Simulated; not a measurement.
# YN: stress in a strained cell

Aim: deform YN (equal xx and yy strain of +3 %) and compute stress, forces and field gradients with LAPW, PAW and all-electron datasets made for the crystal.

Method: DFT LDA, scalar-relativistic.

**1. Starting point**

It takes space group Fm-3m (No. 225, cubic). The conventional cell has a = 4.877 Å, b = 4.877 Å, c = 4.877 Å, α = 90.00°, β = 90.00°, γ = 90.00°. Y (site symmetry m-3m) is surrounded by 6 N at 2.44 Å. Around N (site symmetry m-3m) lie 6 Y at 2.44 Å.

Coordinates:

```xyz
2
Lattice="0.0000 2.4385 2.4385 2.4385 0.0000 2.4385 2.4385 2.4385 0.0000" Properties=species:S:1:pos:R:3 pbc="T T T"
Y     0.0000    0.0000    0.0000
N     2.4385    2.4385    2.4385
```

Atoms are numbered in the order of the input: Y1, N2.

**2. The deformed structure**

Space group Fm-3m before, I4/mmm after.

**3. LAPW, all electrons**

Contents of input.yaml:

```yaml
crystal:
  lattice:
    - [0.0, 2.511655, 2.4385]
    - [2.511655, 0.0, 2.4385]
    - [2.511655, 2.511655, 0.0]
  atoms:
    - { symbol: "Y", position: [0.0, 0.0, 0.0] }
    - { symbol: "N", position: [0.5, 0.5, 0.5] }
kpoints:
  mp_grid: { grid: [9, 9, 9] }
  band_path:
    path:
      - [0.0, 0.0, 0.0]
      - [0.0, 0.5, 0.5]
      - [0.25, 0.75, 0.5]
      - [0.0, 0.5, 0.0]
      - [0.0, 0.0, 0.0]
      - [0.5, 0.5, 0.0]
      - [0.3826125, 0.6173875, 0.0]
      - [-0.3826125, 0.3826125, 0.0]
      - [0.0, 0.0, 0.0]
    npoints: 5
scf:
  occupations: { method: fermi_dirac, width: 0.03 }
hamiltonian:
  xc: lda
  pseudopotentials: { kind: all_electron, lapw: { basis_error: 0.0005 } }
output:
  forces: true
  stress: true
  eigenvalues: true
```

Run with:

```console
> dft run input.yaml --threads 1 --pin off --max-ram 3072MiB --backend cpu --events-out ev --progress --plain --runs-dir out
```

Standard output, cut to the lines that bear on the results:

```text
LAPW: plane waves up to 8.320 Å⁻¹, error target 5.0e-4 eV per atom; small_component_spin mean_spin; N in spheres of 1.135 Å, 7 of its electrons in bands, Dirac shells []; Y in spheres of 1.304 Å, 29 of its electrons in bands, Dirac shells []
[...]
Pseudopotentials: kind: all_electron
Pseudopotential: Y, LAPW, valence charge 29, Koelling and Harmon's equation, gaussian nucleus
Pseudopotential: N, LAPW, valence charge 7, Koelling and Harmon's equation, gaussian nucleus
Functional definition: SPW92
[...]
Crystal: 2 atoms, lattice volume = 30.766 Å³
Basis set: ecut = 263.7300267559687 eV, 315 PW (Γ), exchange–correlation at level 2
Bands: 22, of which v1, the nominal top of the filled ones, is band 18 counted from 1 (17 counted from 0)
Symmetry: 16 space group operations
Space group: I4/mmm (ITA 139), of the structure as read, at distance tolerance 3.1e-5 Å
k-points: 75 of 729
[...]
SCF iter   1: F=—  HF=-93502.449224 eV  |F-HF|=—  |Δ(HF+E_count)|=         —  Δρ=1.06e-1  dr2=5.33e0  ethr=1.48e-2  ⟨swp⟩=2.0  Hψ=10957  notcnv=0
[...]
the basis was enlarged: its passes take 169.4 KiB over the memory plan, 1 of 1 planned eigensolver slots
[...]
SCF iter   9: F=-93500.054565 eV  HF=-93500.054565 eV  |F-HF|=8.73e-11  |Δ(HF+E_count)|=   3.67e-8  Δρ=6.63e-7  dr2=1.09e-10  ethr=3.26e-10  ⟨swp⟩=2.5  Hψ=5040  notcnv=0
[...]
NSCF: frozen V_eff on 41 k-points
SCF converged after 9 iterations
Free energy (F): -93500.054565 eV
[...]
E sigma→0 (E₀):  -93500.054511 eV
Entropy (-TS):   -0.000109 eV (-0.054 meV/atom)
Fermi energy:    12.655939 eV
[...]
--- Forces (eV/Å), atoms counted from 1 ---
  atom   1  Y      0.00000000     0.00000000     0.00000000
  atom   2  N      0.00000000     0.00000000    -0.00000000
[...]
--- Stress (GPa, compression-positive) ---
      -15.545890       0.000000       0.000000
        0.000000     -15.545890      -0.000000
        0.000000      -0.000000     -10.276482
  P = ⅓ Tr σ = -13.7894 GPa (-137.894 kbar)
--- Band table (eV; the first three rows and the last of 75) ---
  k-point 0: bands = ["-358.9987", "-347.7587", "-266.1599", "-266.1599", "-266.1494", "-131.4171", "-131.4095", "-131.4095", "-131.4082", "-131.3976", "-28.3173", "-8.0552", "-8.0552", "-8.0321", "-0.0203", "12.4964", "12.4964", "12.6131", "15.4371", "15.4371", "15.6797", "16.1008"]
[...]
```

Run time: 28 s. Hardware: 1 thread of Arm Neoverse N1, shared host; peak memory 0.33 GiB.

In short: pressure -13.79 GPa; gap 0.05 eV, indirect from Γ to M.

**4. PAW on the default files**

Contents of input.yaml:

```yaml
crystal:
  lattice:
    - [0.0, 2.511655, 2.4385]
    - [2.511655, 0.0, 2.4385]
    - [2.511655, 2.511655, 0.0]
  atoms:
    - { symbol: "Y", position: [0.0, 0.0, 0.0] }
    - { symbol: "N", position: [0.5, 0.5, 0.5] }
kpoints:
  mp_grid: { grid: [9, 9, 9] }
scf:
  occupations: { method: fermi_dirac, width: 0.03 }
hamiltonian:
  xc: lda
  pseudopotentials: { kind: paw }
output:
  forces: true
  stress: true
  eigenvalues: true
  efg: { contact_densities: true }
  write_density: true
  write_potential: true
  elf: true
  volumetric_format: npy
```

Run with:

```console
> dft run input.yaml --threads 1 --pin off --max-ram 3072MiB --backend cpu --events-out ev --progress --plain --runs-dir out
```

Standard output, cut to the lines that bear on the results:

```text
Y: output.efg is read without spin–orbit coupling, which moves field gradients at and beside such atoms by some per cent and up to a factor of two; PAW files take it under magnetization.noncollinear and magnetization.spin_orbit
[...]
Pseudopotentials: kind: paw
Pseudopotential: Y, paw, valence charge 11, recommended cutoff 420 eV (normal)
Pseudopotential: N, paw, valence charge 5, recommended cutoff 420 eV (normal)
Functional definition: SPW92
[...]
Crystal: 2 atoms, lattice volume = 30.766 Å³
Basis set: ecut = 420 eV, 601 PW (Γ)
Bands: 12, of which v1, the nominal top of the filled ones, is band 8 counted from 1 (7 counted from 0)
Symmetry: 16 space group operations
Space group: I4/mmm (ITA 139), of the structure as read, at distance tolerance 3.1e-5 Å
k-points: 75 of 729
[...]
Fermi energy:    11.057386 eV
[...]
--- Forces (eV/Å), atoms counted from 1 ---
  atom   1  Y     -0.00000000     0.00000000     0.00000000
  atom   2  N      0.00000000     0.00000000    -0.00000000
[...]
--- Stress (GPa, compression-positive) ---
      -15.586334       0.000000       0.000000
        0.000000     -15.586334       0.000000
        0.000000       0.000000     -10.321232
  P = ⅓ Tr σ = -13.8313 GPa (-138.313 kbar)
--- PAW observables at the nuclei: V_zz in 10²¹ V/m², potentials from the cell's mean, atoms counted from 1 ---
  atom   1  Y  V_zz =    -4.265069   η = 0.0000   by run symmetry: allowed
            electrostatic potential = -5718.602169 V   contact ρ = 441925.166699 e/Å³
  atom   2  N  V_zz =    -0.923008   η = 0.0000   by run symmetry: allowed
            electrostatic potential = -519.485475 V   contact ρ = 1392.095823 e/Å³
--- Band table (eV; the first three rows and the last of 75) ---
  k-point 0: bands = ["-29.9181", "-9.6582", "-9.6582", "-9.6347", "-1.6220", "10.8968", "10.8968", "11.0133", "13.8391", "13.8391", "14.0813", "14.4994"]
[...]
```

It took 5 s on 1 thread of Arm Neoverse N1, shared host; peak memory 0.34 GiB.

This run gives: pressure -13.83 GPa; gap on the k mesh 0.11 eV (an odd mesh misses the zone boundary); Vzz Y1 -4.27 (η = 0.00), N2 -0.92 (η = 0.00) (10²¹ V/m²).

The fields are shown in the conventional cell of this run's space group, carried over from its grid by interpolation.

Density in a lattice plane of the grid's cell (edges 3.55 and 4.88 Å, at 0.000 of the third edge), which holds Y and N.

Ten even steps from ' ' (0.06 e/Å³) to '@' (3.68 e/Å³):
```
@@@@@@**--..              ..--**@@@@
%%%%**==..                  ..==**%%
====--..                      ..--==
......                          ....
                                    
....                              ..
::::....                      ....::
**++--::..                  ..::--++
@@%%**--..                  ..--**%%
@@@@##==..                  ..==##@@
@@%%**--..                  ..--**%%
**++--::..                  ..::--++
::::....                      ....::
....                              ..
                                    
......                          ....
====--..                      ..--==
%%%%**==..                  ..==**%%
@@@@@@**--..              ..--**@@@@
%%@@@@##--..              ..--##@@@@
```
Columns run along the first of these edges and rows up along the second, over one cell in 18 and 20 even steps from the bottom left corner. Atoms in the plane (fractional): Y at (0.00, 0.00), N at (0.00, 0.50).

ELF in the same plane.

Ten even steps from '0' (0.01) to '9' (0.86):
```
679994100000149997
999972000000027999
998631000000013689
443210000100001234
111111111111111111
555543211111234555
999876421012467899
889987521012578998
358998631013689985
027998631013689972
358998631013689985
889987521012578998
999876421012467899
555543211111234555
111111111111111111
443210000100001234
998631000000013689
999972000000027999
679994100000149997
358995100000159985
```
Columns run along the first of these edges and rows up along the second, over one cell in 18 and 20 even steps from the bottom left corner. Atoms in the plane (fractional): Y at (0.00, 0.00), N at (0.00, 0.50).

Both are smooth fields of the valence electrons: close to the nuclei they are not physical.

Outside the cores ELF peaks at 0.83 in the shell around N, 0.7 Å from N.

**5. All-electron PAW on datasets made for the crystal**

input.yaml, as its differences from that of step 4:

```diff
@@ -14,3 +14,3 @@
   xc: lda
-  pseudopotentials: { kind: paw }
+  pseudopotentials: { kind: all_electron, datasets: crystal }
 output:
@@ -20,5 +20 @@
   efg: { contact_densities: true }
-  write_density: true
-  write_potential: true
-  elf: true
-  volumetric_format: npy
```

Run with:

```console
> dft run input.yaml --threads 1 --pin off --max-ram 3072MiB --backend cpu --events-out ev --progress --plain --runs-dir out
```

Standard output, cut to the lines that bear on the results:

```text
[...]
Y: output.efg is read without spin–orbit coupling, which moves field gradients at and beside such atoms by some per cent and up to a factor of two; PAW files take it under magnetization.noncollinear and magnetization.spin_orbit
[...]
Pseudopotentials: kind: all_electron
Pseudopotential: Y, paw, valence charge 11, recommended cutoff 260 eV (normal), Koelling and Harmon's equation, gaussian nucleus
Pseudopotential: N, paw, valence charge 5, recommended cutoff 260 eV (normal), Koelling and Harmon's equation, gaussian nucleus
Functional definition: SPW92
[...]
Crystal: 2 atoms, lattice volume = 30.766 Å³
Basis set: ecut = 260 eV, 299 PW (Γ)
Bands: 12, of which v1, the nominal top of the filled ones, is band 8 counted from 1 (7 counted from 0)
Symmetry: 16 space group operations
Space group: I4/mmm (ITA 139), of the structure as read, at distance tolerance 3.1e-5 Å
k-points: 75 of 729
[...]
--- Forces (eV/Å), atoms counted from 1 ---
  atom   1  Y     -0.00000000     0.00000000     0.00000000
  atom   2  N      0.00000000     0.00000000     0.00000000
[...]
--- Stress (GPa, compression-positive) ---
      -15.545718       0.000000       0.000000
        0.000000     -15.545718       0.000000
        0.000000       0.000000     -10.276121
  P = ⅓ Tr σ = -13.7892 GPa (-137.892 kbar)
--- PAW observables at the nuclei: V_zz in 10²¹ V/m², potentials from the cell's mean, atoms counted from 1 ---
  atom   1  Y  V_zz =    -4.235510   η = 0.0000   by run symmetry: allowed
            electrostatic potential = -5714.432926 V   contact ρ = 441985.319562 e/Å³
  atom   2  N  V_zz =    -0.918467   η = 0.0000   by run symmetry: allowed
            electrostatic potential = -517.457789 V   contact ρ = 1392.351365 e/Å³
--- Band table (eV; the first three rows and the last of 75) ---
  k-point 0: bands = ["-28.3176", "-8.0554", "-8.0554", "-8.0323", "-0.0202", "12.4963", "12.4963", "12.6130", "15.4370", "15.4370"]
[...]
```

It took 8.9 s on 1 thread of Arm Neoverse N1, shared host; peak memory 0.38 GiB.

This run gives: pressure -13.79 GPa; gap on the k mesh 0.11 eV (an odd mesh misses the zone boundary); Vzz Y1 -4.24 (η = 0.00), N2 -0.92 (η = 0.00) (10²¹ V/m²).

**6. Side by side**

Stress (GPa, compression positive):

```tsv
method	xx	yy	zz	yz	xz	xy
LAPW	-15.55	-15.55	-10.28	0.00	0.00	0.00
PAW	-15.59	-15.59	-10.32	0.00	0.00	0.00
crystal datasets	-15.55	-15.55	-10.28	0.00	0.00	0.00
```

| method | pressure (GPa) | gap on the k mesh (eV) | Vzz Y1 (10²¹ V/m²) | Vzz N2 (10²¹ V/m²) | SCF cycles, all passes |
| --- | --- | --- | --- | --- | --- |
| LAPW | -13.79 | 0.11 | – | – | 9 |
| PAW | -13.83 | 0.11 | -4.27 | -0.92 | 6 |
| crystal datasets | -13.79 | 0.11 | -4.24 | -0.92 | 9 |

**7. Results**

| quantity | value |
| --- | --- |
| pressure | LAPW -13.79, PAW -13.83, crystal datasets -13.79 GPa |
| largest shear or deviatoric stress (LAPW) | 3.51 GPa |

The largest part of the stress beyond the pressure is 3.51 GPa in size, in the zz component; the atoms are carried along and not relaxed. No run of the undeformed cell stands beside it, so the pressure holds what the given cell had before the change. PAW: stress within 0.04 GPa of LAPW. Crystal datasets: stress within 0.01 GPa of LAPW.
